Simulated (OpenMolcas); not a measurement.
**Nb³⁺ among point charges: CASSCF levels and susceptibility**

Aim: the splitting of the states of Nb³⁺ in the field of 4 point charges, its lowest levels with spin-orbit coupling and its magnetic susceptibility.

Program: OpenMolcas 26.06. Level of theory: state-averaged CASSCF, spin-orbit coupling by RASSI with atomic mean-field integrals. These are calculated values, not measurements, unless marked.

1 further run of the same task is left out (it didn't finish).

**1. The atom as given**

```
Species                           : Nb³⁺ (niobium, Z = 41, 38 electrons)
Basis                             : ANO-RCC-VDZP [6s5p3d1f], 43 functions
Scalar Hamiltonian                : DKH2, point nucleus
Inactive shells                   : 1s 2s 2p 3s 3p 3d 4s 4p
Active space                      : 2 electrons in 5 orbitals (4d)
Some configurations of this space : 4d2
Orbitals                          : optimised for each spin and parity, averaged over all roots
```

The outer shells:

4d2
```
4d [↑ ][↑ ][  ][  ][  ]
```

The ion sits among 4 point charges of -2.5 e arranged as a square (D4h), 2.08 Å from the ion. The active orbitals were held to one l.

The work runs as a chain of OpenMolcas steps in one folder; each step below is one input file. Labels, J, g values, rates, χT and fits are worked out afterwards by a script from the matrices that RASSI stores. The input lists half of the charges; inversion (Group=XYZ) makes the rest.

**2. One- and two-electron integrals**

The input, a.inp:

```
&GATEWAY
Coord
1

Nb 0.0 0.0 0.0
Basis=ANO-RCC-VDZP
Group=XYZ
NoMove
AngMom=0.0 0.0 0.0
AMFI
XField
2 Angstrom 0
2.080000 0.000000 0.000000 -2.500000
0.000000 2.080000 0.000000 -2.500000
&SEWARD
```

The run is started by

```console
> OMP_NUM_THREADS=1 MOLCAS_MEM=1689 MOLCAS_PROJECT=a pymolcas a.inp > a.log
```

Log:

```text
Basis set label: NB.ANO-RCC...6S5P3D1F.

      Electronic valence basis set:
      ------------------
      Associated Effective Charge  41.000000 au
      Associated Actual Charge     41.000000 au
      Nuclear Model: Point charge

      Shell  nPrim  nBasis  Cartesian Spherical Contaminant
         s      21       6        X
         p      18       5        X
         d      13       3                 X
         f       6       1                 X
                  Relativistic Douglas-Kroll-Hess integrals:
                    - DKH order of Hamiltonian: 2
                    - DKH order of Properties : 0
                  Atomic mean-field integrals
```

**3. Reference wave functions, triplets of even parity, 10 roots**

The input, a.inp:

```
&RASSCF
FileOrb=start.orb
Symmetry=1
Spin=3
nActEl=2 0 0
Inactive=9 9
Ras2=5 0
CIRoot=10 10 1
SDav=10
CIMx=300
Iter=120 100
PrWF=0.3
OrbListing=Nothing
MaxOrb=0
SupSym
1
15 4 5 6 7 8 10 11 12 13 14 17 18 19 20 21
0
>>> COPY $Project.JobIph JOB001
```

start.orb holds the contracted functions of the basis, ordered by shell, or the orbitals of the step before.

Log (excerpt; [...] marks lines left out):

```text
[...]
      Number of active orbitals                  5
[...]
      Spin quantum number                      1.0
[...]
      Active orbitals                            5   0
[...]
      Number of CSFs                            10
      Number of root(s) required                10
[...]
      Convergence after  7 iterations
[...]
      Natural orbitals and occupation numbers for root  1
      sym 1:   0.004143   0.995857   0.000000   0.995857   0.004143
      Natural orbitals and occupation numbers for root  2
      sym 1:   0.036809   0.963191   0.963191   0.036809   0.000000
      Natural orbitals and occupation numbers for root  3
      sym 1:   0.036809   0.036809   0.963191   0.963191   0.000000
::    RASSCF root number  1 Total energy:  -3822.96741460
::    RASSCF root number  2 Total energy:  -3822.94802521
::    RASSCF root number  3 Total energy:  -3822.94802521
[...]
::    RASSCF root number  7 Total energy:  -3822.80255983
::    RASSCF root number  8 Total energy:  -3822.79522734
::    RASSCF root number  9 Total energy:  -3822.79522734
::    RASSCF root number 10 Total energy:  -3822.66552847
```

**4. CASSCF: singlets of even parity, 15 roots**

The input, a.inp:

```
&RASSCF
FileOrb=start.orb
Symmetry=1
Spin=1
nActEl=2 0 0
Inactive=9 9
Ras2=5 0
CIRoot=15 15 1
SDav=15
CIMx=300
Iter=120 100
PrWF=0.3
OrbListing=Nothing
MaxOrb=0
SupSym
1
15 4 5 6 7 8 10 11 12 13 14 17 18 19 20 21
0
>>> COPY $Project.JobIph JOB002
```

Log (excerpt; [...] marks lines left out):

```text
[...]
      Number of active orbitals                  5
[...]
      Spin quantum number                      0.0
[...]
      Active orbitals                            5   0
[...]
      Number of CSFs                            15
      Number of root(s) required                15
[...]
      Convergence after  6 iterations
[...]
      Natural orbitals and occupation numbers for root  1
      sym 1:   0.010877   0.989123   0.010877   0.989123  -0.000000
      Natural orbitals and occupation numbers for root  2
      sym 1:  -0.000000   0.996229   0.003771   0.996229   0.003771
      Natural orbitals and occupation numbers for root  3
      sym 1:   0.000000   0.998524   0.998524   0.001476   0.001476
::    RASSCF root number  1 Total energy:  -3822.92479812
::    RASSCF root number  2 Total energy:  -3822.92433866
::    RASSCF root number  3 Total energy:  -3822.91275340
[...]
::    RASSCF root number 12 Total energy:  -3822.74729299
::    RASSCF root number 13 Total energy:  -3822.69630209
::    RASSCF root number 14 Total energy:  -3822.63887036
::    RASSCF root number 15 Total energy:  -3822.53440079
```

**5. RASSI: spin-orbit coupling between the states**

The input, a.inp:

```
&RASSI
NrOfJobIphs=2 10 15
1 2 3 4 5 6 7 8 9 10
1 2 3 4 5 6 7 8 9 10 11 12 13 14 15
IphNames
JOB001
JOB002
EJob
SpinOrbit
DIPRint=1.0
SOCoupling=1000.0
Subsets=2
Property=9
'ANGMOM' 1 'ANGMOM' 2 'ANGMOM' 3 'MLTPL  1' 1 'MLTPL  1' 2 'MLTPL  1' 3
'AMFI' 1 'AMFI' 2 'AMFI' 3
SOProperty=3
'ANGMOM' 1 'ANGMOM' 2 'ANGMOM' 3
```

Log (excerpt; [...] marks lines left out):

```text
SPIN-FREE ENERGIES:
  (Shifted by EMIN (a.u.) =      -3822.9674146039)
 SF State       Relative EMIN(au)   Rel lowest level(eV)    D:o, cm**(-1)      L_eff
     1             0.0000000000        0.0000000000              0.0000         2.7
     2             0.0193893926        0.5276122515           4255.4798         2.4
     3             0.0193893926        0.5276122515           4255.4798         2.4
    11             0.0426164863        1.1596536692           9353.2376         3.0
    12             0.0430759417        1.1721560881           9454.0764         3.1
    13             0.0546612059        1.4874071853          11996.7480         3.7
    14             0.0546612059        1.4874071853          11996.7480         3.7
    15             0.0595491169        1.6204140193          13069.5205         3.9
    16             0.0893552001        2.4314788642          19611.1996         1.5
     4             0.0924049928        2.5144679511          20280.5517         3.0
[...]
Eigenvalues of complex Hamiltonian:
   -----------------------------------
  (Shifted by EMIN (a.u.) =      -3822.9674146039)
 SO State       Relative EMIN(au)   Rel lowest level(eV)    D:o, cm**(-1)     J-value
     1            -0.0008430821        0.0000000000              0.0000         2.7
     2            -0.0004610542        0.0103955096             83.8454         2.7
     3            -0.0004610542        0.0103955096             83.8454         2.7
     4             0.0181753721        0.5175185027           4174.0682         2.4
     5             0.0185448838        0.5275734299           4255.1667         2.7
     6             0.0196136039        0.5566547838           4489.7236         2.7
     7             0.0196136039        0.5566547838           4489.7236         2.7
     8             0.0200366708        0.5681670207           4582.5761         2.3
     9             0.0201698938        0.5717922030           4611.8151         2.3
    10             0.0428161380        1.1880279019           9582.0912         2.4
    11             0.0434505698        1.2052916702           9721.3329         2.5
[...]
```

These steps took 4.8 s in all on 1 thread, shared host.

Spin-free states, with their symmetry labels:

| state | degeneracy | E (cm-1) | free-ion L (%) |
| --- | --- | --- | --- |
| 3A2 | 1 | 0 | F (86) |
| 3E | 2 | 4255 | F (61) |
| 1B2 | 1 | 9353 | D (53) |
| 1B1 | 1 | 9454 | G (52) |
| 1E | 2 | 11997 | G (81) |
| 1A1 | 1 | 13070 | G (97) |
| 1A1 | 1 | 19611 | D (62) |
| 3B2 | 1 | 20281 | F (100) |
| 3E | 2 | 21554 | F (75) |
| 1E | 2 | 30821 | G (51) |
| 1B2 | 1 | 32094 | G (53) |
| 3B1 | 1 | 36181 | F (100) |
| 3E | 2 | 37791 | F (63) |
| 1E | 2 | 47177 | G (68) |
| 1B1 | 1 | 48311 | D (52) |
| 1A1 | 1 | 59502 | G (63) |
| 3A2 | 1 | 66256 | P (86) |
| 1A2 | 1 | 72107 | G (100) |
| 1A1 | 1 | 95036 | G (38) |

With spin-orbit coupling:

| E (cm-1) | Degeneracy | Label | 2S+1 | g |
| --- | --- | --- | --- | --- |
| 0.0 | 1 | A1 | 3 |  |
| 83.8 | 2 | E | 3 | 0.00 0.00 3.97 |
| 4174 | 1 | A2 | 3 |  |
| 4255 | 1 | A1 | 3 |  |
| 4490 | 2 | E | 3 | 0.00 0.00 1.99 |
| 4583 | 1 | B1 | 3 |  |
| 4612 | 1 | B2 | 3 |  |
| 9582 | 1 | B2 | 1 |  |
| 9721 | 1 | B1 | 1 |  |
| 12192 | 2 | E | 1 | 0.00 0.00 1.99 |
| 13273 | 1 | A1 | 1 |  |
| 19809 | 1 | A1 | 1 |  |
| 20148 | 1 | B1 | 3 |  |
| 20314 | 2 | E | 3 | 0.00 0.00 3.61 |
| 21220 | 1 | B2 | 3 |  |
| 21555 | 1 | B1 | 3 |  |
| 21844 | 2 | E | 3 | 0.00 0.00 3.24 |
| 22195 | 1 | A2 | 3 |  |
| 22239 | 1 | A1 | 3 |  |
| 30948 | 2 | E | 1 | 0.00 0.00 1.03 |
| 32208 | 1 | B2 | 1 |  |
| 36254 | 1 | B2 | 3 |  |
| 36280 | 2 | E | 3 | 0.00 0.00 4.13 |
| 37924 | 1 | B1 | 3 |  |

Principal g values are given for doublets only; a zero marks a field direction without first-order Zeeman splitting.

Powder χT (cm³ K/mol): 0.02 at 2 K, 0.04 at 5 K, 0.09 at 10 K, 0.18 at 20 K, 0.42 at 50 K, 0.59 at 100 K, 0.65 at 150 K, 0.69 at 200 K, 0.72 at 250 K, 0.74 at 300 K.

Orbitals of the lowest block (energies include the constant potential of the surroundings):

| shell | space | energy (hartree) | mean occupation | ⟨r²⟩ (bohr²) |
| --- | --- | --- | --- | --- |
| 1s | inactive | -699.8876 | 2.000 | 0.00172 |
| 2s | inactive | -99.4681 | 2.000 | 0.0292 |
| 2p | inactive | -88.4841 | 6.000 | 0.0231 |
| 3s | inactive | -16.6483 | 2.000 | 0.222 |
| 3p | inactive | -12.9478 | 6.000 | 0.228 |
| 3d | inactive | -6.8790 | 10.000 | 0.224 |
| 4s | inactive | -1.2821 | 2.000 | 1.52 |
| 4p | inactive | -0.1870 | 6.000 | 1.87 |
| 4d | RAS2 |  | 2.000 | 3.96 |

**6. Summary of results**

| quantity | value |
| --- | --- |
| method | CASSCF |
| spin-free ground state | 3A2, 1-fold in its orbital part |
| first state of the same spin within the active space | 3E at 4260 cm⁻¹ |
| lowest level | 1-fold A1 |
| next level | 83.8 cm⁻¹ |
| χT at 300 K | 0.74 cm³ K/mol |
| effective moment at 300 K | 2.43 μB |

**Reading.** The spin-free ground state (3A2) comes to 86 % from free-ion F terms and keeps the highest spin of the shell. χT at 300 K is 0.74, against 1.00 cm³ K/mol for the spin alone, so spin-orbit coupling lowers it. The field of point charges can differ much from that of real complexes. This is an electrostatic model: the charges have no orbitals.
